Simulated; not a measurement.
**NiBi: magnetism under pressure and tension**

Aim: scale the cell of NiBi and follow its moments, with and without spin polarisation. The runs shown use PAW.

Computed with an electronic-structure code (DFT, PBEsol, PAW with the program's default frozen-core files, scalar-relativistic, unless a step's input says otherwise).

1 further run of the same task is left out (it didn't finish). Runs told in other sessions of the task aren't counted.

**1. The structure to begin with**

It takes space group P6_3/mmc (No. 194, hexagonal). Conventional cell: a = 4.118 Å, b = 4.118 Å, c = 5.244 Å, α = 90.00°, β = 90.00°, γ = 120.00°. Around Ni (site symmetry -3m) lie 2 Ni at 2.62 Å and 6 Bi at 2.71 Å. Bi (site symmetry -6m2) is surrounded by 6 Ni at 2.71 Å.

Structure file:

```
CELL_PARAMETERS angstrom
4.11794 0.00000 0.00000
-2.05897 3.56624 0.00000
0.00000 0.00000 5.24381
ATOMIC_POSITIONS crystal
Ni 0.00000 0.00000 0.50000
Ni 0.00000 0.00000 0.00000
Bi 0.33333 0.66667 0.25000
Bi 0.66667 0.33333 0.75000
```

Atoms are numbered in the order of the input: Ni1, Ni2, Bi3, Bi4.

**2. Free moments from the typed start, PAW**

input.yaml reads:

```yaml
crystal:
  lattice:
    - [4.1179380196, 0.0, 0.0]
    - [-2.0589690098, 3.5662389362, 0.0]
    - [0.0, 0.0, 5.24380966]
  atoms:
    - { symbol: Ni, position: [0.0, 0.0, 0.5], spin: 1.5 }
    - { symbol: Ni, position: [0.0, 0.0, 0.0], spin: 1.5 }
    - { symbol: Bi, position: [0.3333333333, 0.6666666667, 0.25] }
    - { symbol: Bi, position: [0.6666666667, 0.3333333333, 0.75] }
magnetization:
  spin_polarized: true
kpoints:
  mp_grid: { grid: [10, 10, 7] }
scf:
  occupations: { method: fermi_dirac, width: 0.05 }
  lower_state_search: "off"
hamiltonian:
  xc: pbesol
  pseudopotentials: { kind: paw }
output:
  forces: true
  stress: true
  eigenvalues: true
  populations: true
```

Command:

```bash
$ dft run input.yaml --threads 2 --pin off --max-ram 6144MiB --backend cpu --events-out ev --progress --plain --runs-dir out
```

What it wrote, shortened:

```text
[...]
Pseudopotentials: kind: paw
Pseudopotential: Ni, paw, valence charge 18, recommended cutoff 420 eV (normal)
Pseudopotential: Bi, paw, valence charge 15, recommended cutoff 420 eV (normal)
Functional definition: PBEsol
[...]
Crystal: 4 atoms, lattice volume = 77.008 Å³
Basis set: ecut = 420 eV, 1481 PW (Γ), exchange–correlation on 60×60×72 points (8 copies of the dense FFT grid, shifted against one another)
Bands: 42, of which v1, the nominal top of the filled ones, is band 33 counted from 1 (32 counted from 0)
Symmetry: 24 space group operations
Space group: P63/mmc (ITA 194), of the structure as read, at distance tolerance 4.3e-5 Å
Magnetic group: BNS 194.263 (UNI 1493), of the structure as read, at distance tolerance 4.3e-5 Å
k-points: 56 of 700
[...]
Starting moments: Σ|m| = 3 μB on 2 of 4 sites
[...]
WARN: the starting moments were not kept: the SCF closed with an absolute magnetisation of 8.6e-6 μB, where they sum to 3 μB in size (2 sites). That is at most 0.1 of that sum. Measured as dr2_m measures the in/out step, that magnetisation stands 3.3e-11 eV from none, at or under the [...]
Free energy (F): -36094.144265 eV
[...]
E sigma→0 (E₀):  -36094.131889 eV
Entropy (-TS):   -0.024753 eV (-6.188 meV/atom)
Fermi energy:    14.623466 eV
[...]
--- Forces (eV/Å), atoms counted from 1 ---
  atom   1  Ni     0.00000000     0.00000000     0.00000000
  atom   2  Ni     0.00000000    -0.00000000     0.00000000
  atom   3  Bi    -0.00000000    -0.00000000     0.00000000
  atom   4  Bi     0.00000000     0.00000000     0.00000000
[...]
--- Stress (GPa, compression-positive) ---
       -1.803033      -0.000000       0.000000
       -0.000000      -1.803033      -0.000000
        0.000000      -0.000000      -2.739577
  P = ⅓ Tr σ = -2.1152 GPa (-21.152 kbar)
--- Band table (eV; the first three rows and the last of 112) ---
[...]
--- Löwdin populations: 4 sites ---
  site symbol       q [e]    m [muB]
     0     Ni     17.6360     0.0000
     1     Ni     17.6360     0.0000
     2     Bi     15.1454     0.0000
     3     Bi     15.1454     0.0000
  spilling = 0.006624 (of n_electrons = 66.000000)
```

It took 11 s on 2 threads of AMD EPYC 7R43 (Zen 3), shared host; peak memory 0.6 GiB.

Read from it: total moment 0.00 μB; site moments Ni1 0.00, Ni2 0.00, Bi3 0.00, Bi4 0.00 μB; pressure -2.12 GPa; no gap.

**3. No spin polarisation, PAW**

input.yaml reads:

```yaml
crystal:
  lattice:
    - [4.1179380196, 0.0, 0.0]
    - [-2.0589690098, 3.5662389362, 0.0]
    - [0.0, 0.0, 5.24380966]
  atoms:
    - { symbol: Ni, position: [0.0, 0.0, 0.5] }
    - { symbol: Ni, position: [0.0, 0.0, 0.0] }
    - { symbol: Bi, position: [0.3333333333, 0.6666666667, 0.25] }
    - { symbol: Bi, position: [0.6666666667, 0.3333333333, 0.75] }
kpoints:
  mp_grid: { grid: [10, 10, 7] }
scf:
  occupations: { method: fermi_dirac, width: 0.05 }
  lower_state_search: "off"
hamiltonian:
  xc: pbesol
  pseudopotentials: { kind: paw }
output:
  forces: true
  stress: true
  eigenvalues: true
```

Command:

```bash
$ dft run input.yaml --threads 2 --pin off --max-ram 6144MiB --backend cpu --events-out ev --progress --plain --runs-dir out
```

What it wrote, shortened:

```text
[...]
[... 4 set-up lines as earlier in the session ...]
[...]
Crystal: 4 atoms, lattice volume = 77.008 Å³
Basis set: ecut = 420 eV, 1481 PW (Γ), exchange–correlation on 60×60×72 points (8 copies of the dense FFT grid, shifted against one another)
[...]
  atom   1  Ni     0.00000000    -0.00000000     0.00000000
  atom   2  Ni     0.00000000     0.00000000    -0.00000000
  atom   3  Bi    -0.00000000    -0.00000000     0.00000000
  atom   4  Bi     0.00000000     0.00000000     0.00000000
[...]
--- Stress (GPa, compression-positive) ---
       -1.802892      -0.000000       0.000000
        0.000000      -1.802892      -0.000000
        0.000000      -0.000000      -2.739247
  P = ⅓ Tr σ = -2.1150 GPa (-21.150 kbar)
--- Band table (eV; the first three rows and the last of 56) ---
[...]
```

Wall time 3.9 s (2 threads of AMD EPYC 7R43 (Zen 3), shared host); peak memory 0.49 GiB.

Read from it: pressure -2.12 GPa; no gap.

**4. Volume scaled by 0.66, PAW**

input.yaml reads:

```yaml
crystal:
  lattice:
    - [3.5853188474, 0.0, 0.0]
    - [-1.7926594237, 3.1049772025, 0.0]
    - [0.0, 0.0, 4.5655688641]
  atoms:
    - { symbol: Ni, position: [0.0, 0.0, 0.5], spin: 1.5 }
    - { symbol: Ni, position: [0.0, 0.0, 0.0], spin: 1.5 }
    - { symbol: Bi, position: [0.3333333333, 0.6666666667, 0.25] }
    - { symbol: Bi, position: [0.6666666667, 0.3333333333, 0.75] }
magnetization:
  spin_polarized: true
kpoints:
  mp_grid: { grid: [10, 10, 7] }
scf:
  occupations: { method: fermi_dirac, width: 0.05 }
  lower_state_search: "off"
hamiltonian:
  xc: pbesol
  pseudopotentials: { kind: paw }
output:
  forces: true
  stress: true
  eigenvalues: true
  populations: true
```

Command:

```bash
$ dft run input.yaml --threads 2 --pin off --max-ram 6144MiB --backend cpu --events-out ev --progress --plain --runs-dir out
```

What it wrote, shortened:

```text
[...]
[... 4 set-up lines as earlier in the session ...]
[...]
Crystal: 4 atoms, lattice volume = 50.825 Å³
Basis set: ecut = 420 eV, 993 PW (Γ), exchange–correlation on 48×48×64 points (8 copies of the dense FFT grid, shifted against one another)
Bands: 42, of which v1, the nominal top of the filled ones, is band 33 counted from 1 (32 counted from 0)
[... 1 set-up line as earlier in the session ...]
[...]
WARN: the starting moments were not kept: the SCF closed with an absolute magnetisation of 1.5e-6 μB, where they sum to 3 μB in size (2 sites). That is at most 0.1 of that sum. Measured as dr2_m measures the in/out step, that magnetisation stands 1.6e-13 eV from none, at or under the [...]
  atom   3  Bi    -0.00000000     0.00000000    -0.00000000
  atom   4  Bi     0.00000000    -0.00000000     0.00000000
[...]
--- Stress (GPa, compression-positive) ---
      110.228157       0.000000      -0.000000
        0.000000     110.228157      -0.000000
       -0.000000      -0.000000     110.680552
  P = ⅓ Tr σ = 110.3790 GPa (1103.790 kbar)
--- Band table (eV; the first three rows and the last of 112) ---
[...]
--- Löwdin populations: 4 sites ---
  site symbol       q [e]    m [muB]
     0     Ni     17.6842    -0.0000
     1     Ni     17.6842    -0.0000
     2     Bi     15.0605     0.0000
     3     Bi     15.0605     0.0000
  spilling = 0.007738 (of n_electrons = 66.000000)
```

Run time: 10 s. Hardware: 2 threads of AMD EPYC 7R43 (Zen 3), shared host; peak memory 0.52 GiB.

Result: total moment 0.00 μB; site moments Ni1 0.00, Ni2 0.00, Bi3 0.00, Bi4 0.00 μB; pressure 110.38 GPa; no gap.

**5. Volume scaled by 0.66, no spin polarisation, PAW**

input.yaml reads:

```yaml
crystal:
  lattice:
    - [3.5853188474, 0.0, 0.0]
    - [-1.7926594237, 3.1049772025, 0.0]
    - [0.0, 0.0, 4.5655688641]
  atoms:
    - { symbol: Ni, position: [0.0, 0.0, 0.5] }
    - { symbol: Ni, position: [0.0, 0.0, 0.0] }
    - { symbol: Bi, position: [0.3333333333, 0.6666666667, 0.25] }
    - { symbol: Bi, position: [0.6666666667, 0.3333333333, 0.75] }
kpoints:
  mp_grid: { grid: [10, 10, 7] }
scf:
  occupations: { method: fermi_dirac, width: 0.05 }
  lower_state_search: "off"
hamiltonian:
  xc: pbesol
  pseudopotentials: { kind: paw }
output:
  forces: true
  stress: true
  eigenvalues: true
```

Command:

```bash
$ dft run input.yaml --threads 2 --pin off --max-ram 6144MiB --backend cpu --events-out ev --progress --plain --runs-dir out
```

What it wrote, shortened:

```text
[...]
[... 4 set-up lines as earlier in the session ...]
[...]
Crystal: 4 atoms, lattice volume = 50.825 Å³
Basis set: ecut = 420 eV, 993 PW (Γ), exchange–correlation on 48×48×64 points (8 copies of the dense FFT grid, shifted against one another)
[...]
  atom   1  Ni     0.00000000     0.00000000     0.00000000
  atom   2  Ni     0.00000000     0.00000000    -0.00000000
  atom   3  Bi    -0.00000000     0.00000000    -0.00000000
  atom   4  Bi     0.00000000    -0.00000000     0.00000000
[...]
--- Stress (GPa, compression-positive) ---
      110.228456      -0.000000      -0.000000
        0.000000     110.228456      -0.000000
       -0.000000      -0.000000     110.680801
  P = ⅓ Tr σ = 110.3792 GPa (1103.792 kbar)
--- Band table (eV; the first three rows and the last of 56) ---
[...]
```

It took 2.3 s on 2 threads of AMD EPYC 7R43 (Zen 3), shared host; peak memory 0.45 GiB.

Result: pressure 110.38 GPa; no gap.

**6. Volume scaled by 0.74, PAW**

input.yaml reads:

```yaml
crystal:
  lattice:
    - [3.7246921091, 0.0, 0.0]
    - [-1.8623460545, 3.2256779877, 0.0]
    - [0.0, 0.0, 4.7430477023]
  atoms:
    - { symbol: Ni, position: [0.0, 0.0, 0.5], spin: 1.5 }
    - { symbol: Ni, position: [0.0, 0.0, 0.0], spin: 1.5 }
    - { symbol: Bi, position: [0.3333333333, 0.6666666667, 0.25] }
    - { symbol: Bi, position: [0.6666666667, 0.3333333333, 0.75] }
magnetization:
  spin_polarized: true
kpoints:
  mp_grid: { grid: [10, 10, 7] }
scf:
  occupations: { method: fermi_dirac, width: 0.05 }
  lower_state_search: "off"
hamiltonian:
  xc: pbesol
  pseudopotentials: { kind: paw }
output:
  forces: true
  stress: true
  eigenvalues: true
  populations: true
```

Command:

```bash
$ dft run input.yaml --threads 2 --pin off --max-ram 6144MiB --backend cpu --events-out ev --progress --plain --runs-dir out
```

What it wrote, shortened:

```text
[...]
[... 4 set-up lines as earlier in the session ...]
[...]
Crystal: 4 atoms, lattice volume = 56.986 Å³
Basis set: ecut = 420 eV, 1107 PW (Γ), exchange–correlation on 50×50×64 points (8 copies of the dense FFT grid, shifted against one another)
Bands: 42, of which v1, the nominal top of the filled ones, is band 33 counted from 1 (32 counted from 0)
[... 1 set-up line as earlier in the session ...]
[...]
WARN: the starting moments were not kept: the SCF closed with an absolute magnetisation of 2.7e-6 μB, where they sum to 3 μB in size (2 sites). That is at most 0.1 of that sum. Measured as dr2_m measures the in/out step, that magnetisation stands 2.4e-12 eV from none, at or under the [...]
  atom   3  Bi    -0.00000000    -0.00000000     0.00000000
  atom   4  Bi    -0.00000000     0.00000000     0.00000000
[...]
--- Stress (GPa, compression-positive) ---
       59.213037      -0.000000       0.000000
        0.000000      59.213037       0.000000
        0.000000       0.000000      59.110950
  P = ⅓ Tr σ = 59.1790 GPa (591.790 kbar)
--- Band table (eV; the first three rows and the last of 112) ---
[...]
--- Löwdin populations: 4 sites ---
  site symbol       q [e]    m [muB]
     0     Ni     17.6661    -0.0000
     1     Ni     17.6661    -0.0000
     2     Bi     15.0885     0.0000
     3     Bi     15.0885     0.0000
  spilling = 0.007435 (of n_electrons = 66.000000)
```

Wall time 10 s (2 threads of AMD EPYC 7R43 (Zen 3), shared host); peak memory 0.54 GiB.

Read from it: total moment 0.00 μB; site moments Ni1 0.00, Ni2 0.00, Bi3 0.00, Bi4 0.00 μB; pressure 59.18 GPa; no gap.

**7. Volume scaled by 0.74, no spin polarisation, PAW**

input.yaml reads:

```yaml
crystal:
  lattice:
    - [3.7246921091, 0.0, 0.0]
    - [-1.8623460545, 3.2256779877, 0.0]
    - [0.0, 0.0, 4.7430477023]
  atoms:
    - { symbol: Ni, position: [0.0, 0.0, 0.5] }
    - { symbol: Ni, position: [0.0, 0.0, 0.0] }
    - { symbol: Bi, position: [0.3333333333, 0.6666666667, 0.25] }
    - { symbol: Bi, position: [0.6666666667, 0.3333333333, 0.75] }
kpoints:
  mp_grid: { grid: [10, 10, 7] }
scf:
  occupations: { method: fermi_dirac, width: 0.05 }
  lower_state_search: "off"
hamiltonian:
  xc: pbesol
  pseudopotentials: { kind: paw }
output:
  forces: true
  stress: true
  eigenvalues: true
```

Command:

```bash
$ dft run input.yaml --threads 2 --pin off --max-ram 6144MiB --backend cpu --events-out ev --progress --plain --runs-dir out
```

What it wrote, shortened:

```text
[...]
[... 4 set-up lines as earlier in the session ...]
[...]
Crystal: 4 atoms, lattice volume = 56.986 Å³
Basis set: ecut = 420 eV, 1107 PW (Γ), exchange–correlation on 50×50×64 points (8 copies of the dense FFT grid, shifted against one another)
[...]
  atom   1  Ni    -0.00000000    -0.00000000     0.00000000
  atom   2  Ni     0.00000000     0.00000000    -0.00000000
  atom   3  Bi     0.00000000    -0.00000000     0.00000000
  atom   4  Bi    -0.00000000     0.00000000     0.00000000
[...]
--- Stress (GPa, compression-positive) ---
       59.213201       0.000000       0.000000
       -0.000000      59.213201       0.000000
        0.000000       0.000000      59.111086
  P = ⅓ Tr σ = 59.1792 GPa (591.792 kbar)
--- Band table (eV; the first three rows and the last of 56) ---
[...]
```

Run time: 2.7 s. Hardware: 2 threads of AMD EPYC 7R43 (Zen 3), shared host; peak memory 0.47 GiB.

Read from it: pressure 59.18 GPa; no gap.

**8. Volume scaled by 0.8, PAW**

input.yaml reads:

```yaml
crystal:
  lattice:
    - [3.8227550258, 0.0, 0.0]
    - [-1.9113775129, 3.3106029648, 0.0]
    - [0.0, 0.0, 4.8679216727]
  atoms:
    - { symbol: Ni, position: [0.0, 0.0, 0.5], spin: 1.5 }
    - { symbol: Ni, position: [0.0, 0.0, 0.0], spin: 1.5 }
    - { symbol: Bi, position: [0.3333333333, 0.6666666667, 0.25] }
    - { symbol: Bi, position: [0.6666666667, 0.3333333333, 0.75] }
magnetization:
  spin_polarized: true
kpoints:
  mp_grid: { grid: [10, 10, 7] }
scf:
  occupations: { method: fermi_dirac, width: 0.05 }
  lower_state_search: "off"
hamiltonian:
  xc: pbesol
  pseudopotentials: { kind: paw }
output:
  forces: true
  stress: true
  eigenvalues: true
  populations: true
```

Command:

```bash
$ dft run input.yaml --threads 2 --pin off --max-ram 6144MiB --backend cpu --events-out ev --progress --plain --runs-dir out
```

What it wrote, shortened:

```text
[...]
[... 4 set-up lines as earlier in the session ...]
[...]
Crystal: 4 atoms, lattice volume = 61.607 Å³
Basis set: ecut = 420 eV, 1229 PW (Γ), exchange–correlation on 54×54×72 points (8 copies of the dense FFT grid, shifted against one another)
Bands: 42, of which v1, the nominal top of the filled ones, is band 33 counted from 1 (32 counted from 0)
[... 1 set-up line as earlier in the session ...]
[...]
WARN: the starting moments were not kept: the SCF closed with an absolute magnetisation of 4.6e-6 μB, where they sum to 3 μB in size (2 sites). That is at most 0.1 of that sum. Measured as dr2_m measures the in/out step, that magnetisation stands 4.9e-12 eV from none, at or under the [...]
  atom   3  Bi     0.00000000     0.00000000     0.00000000
  atom   4  Bi     0.00000000    -0.00000000     0.00000000
[...]
--- Stress (GPa, compression-positive) ---
       35.396517      -0.000000       0.000000
       -0.000000      35.396517      -0.000000
        0.000000      -0.000000      35.002261
  P = ⅓ Tr σ = 35.2651 GPa (352.651 kbar)
--- Band table (eV; the first three rows and the last of 112) ---
[...]
--- Löwdin populations: 4 sites ---
  site symbol       q [e]    m [muB]
     0     Ni     17.6554    -0.0000
     1     Ni     17.6554    -0.0000
     2     Bi     15.1059     0.0000
     3     Bi     15.1059     0.0000
  spilling = 0.007233 (of n_electrons = 66.000000)
```

It took 12 s on 2 threads of AMD EPYC 7R43 (Zen 3), shared host; peak memory 0.56 GiB.

Read from it: total moment 0.00 μB; site moments Ni1 0.00, Ni2 0.00, Bi3 0.00, Bi4 0.00 μB; pressure 35.27 GPa; no gap.

**9. Volume scaled by 0.8, no spin polarisation, PAW**

input.yaml reads:

```yaml
crystal:
  lattice:
    - [3.8227550258, 0.0, 0.0]
    - [-1.9113775129, 3.3106029648, 0.0]
    - [0.0, 0.0, 4.8679216727]
  atoms:
    - { symbol: Ni, position: [0.0, 0.0, 0.5] }
    - { symbol: Ni, position: [0.0, 0.0, 0.0] }
    - { symbol: Bi, position: [0.3333333333, 0.6666666667, 0.25] }
    - { symbol: Bi, position: [0.6666666667, 0.3333333333, 0.75] }
kpoints:
  mp_grid: { grid: [10, 10, 7] }
scf:
  occupations: { method: fermi_dirac, width: 0.05 }
  lower_state_search: "off"
hamiltonian:
  xc: pbesol
  pseudopotentials: { kind: paw }
output:
  forces: true
  stress: true
  eigenvalues: true
```

Command:

```bash
$ dft run input.yaml --threads 2 --pin off --max-ram 6144MiB --backend cpu --events-out ev --progress --plain --runs-dir out
```

What it wrote, shortened:

```text
[...]
[... 4 set-up lines as earlier in the session ...]
[...]
Crystal: 4 atoms, lattice volume = 61.607 Å³
Basis set: ecut = 420 eV, 1229 PW (Γ), exchange–correlation on 54×54×72 points (8 copies of the dense FFT grid, shifted against one another)
[...]
  atom   1  Ni     0.00000000     0.00000000     0.00000000
  atom   2  Ni     0.00000000    -0.00000000    -0.00000000
  atom   3  Bi    -0.00000000     0.00000000     0.00000000
  atom   4  Bi     0.00000000    -0.00000000     0.00000000
[...]
--- Stress (GPa, compression-positive) ---
       35.396646      -0.000000       0.000000
       -0.000000      35.396646      -0.000000
        0.000000      -0.000000      35.002371
  P = ⅓ Tr σ = 35.2652 GPa (352.652 kbar)
--- Band table (eV; the first three rows and the last of 56) ---
[...]
```

Wall time 2.9 s (2 threads of AMD EPYC 7R43 (Zen 3), shared host); peak memory 0.48 GiB.

Read from it: pressure 35.27 GPa; no gap.

[end of part 1 of 4]
